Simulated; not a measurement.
**Xe³⁺ in [Kr] 4d10 5s2 5p3: an all-electron calculation**

What are the levels of the xenon ion Xe3+, how large are its shells, and how does its energy divide?

The numbers are computed with a radial shooting solver on a logarithmic mesh, Libxc functionals (Dirac Kohn-Sham, PBE, spin-unpolarised, spherical densities, finite nucleus; open shells fill j = l - 1/2 first), except any that are marked as measured or tabulated.

## Step 1: The system

```
element            : xenon (Z = 54)
charge             : +3
electrons          : 51
configuration      : [Kr] 4d10 5s2 5p3
nuclear rms radius : 4.7859 fm
```

## Step 2: Self-consistent calculation

Input:

```text
Z 54
configuration [Kr] 4d10 5s2 5p3
relativity Dirac
functional pbe,pbe
spin unpolarised
j_filling energy
nucleus finite rms 4.7859 fm
c 137.035999084
```

**Question.** What will this run give?

As calculated:

| quantity | value |
| --- | --- |
| total energy | -7447.63777 hartree |
| exchange-correlation share of it | 2.50 % |
| −T/E | 1.0624 |
| highest occupied level | 5p3/2, -36.234 eV |
| most extended occupied level | 5p3/2, <r> = 2.03 bohr |
| radius at density 0.001 e/bohr³ | 3.63 bohr |
| maxima of the radial density | 4 |
| ionisation energy, NIST | 42.2 (exp.) eV |

What this shows: The radial density shows 4 maxima for 5 occupied principal shells; where shells overlap, one shows as a shoulder or not at all. −T/E is 1.062: with relativity the kinetic term as defined here no longer equals −E. Minus the highest eigenvalue, 36.234 eV, is 86 % of the tabulated ionisation energy (42.2 eV); the potential of a semilocal functional falls off too fast, so its top eigenvalue is too shallow. Spin polarisation and multiplet splitting are left out.

**Sources of the measured values.**

From NIST: ionisation energy of Xe³⁺ 42.2 ± 0.2 eV.

Cost: the run behind this needed 0.23 s on one thread (processor not recorded).
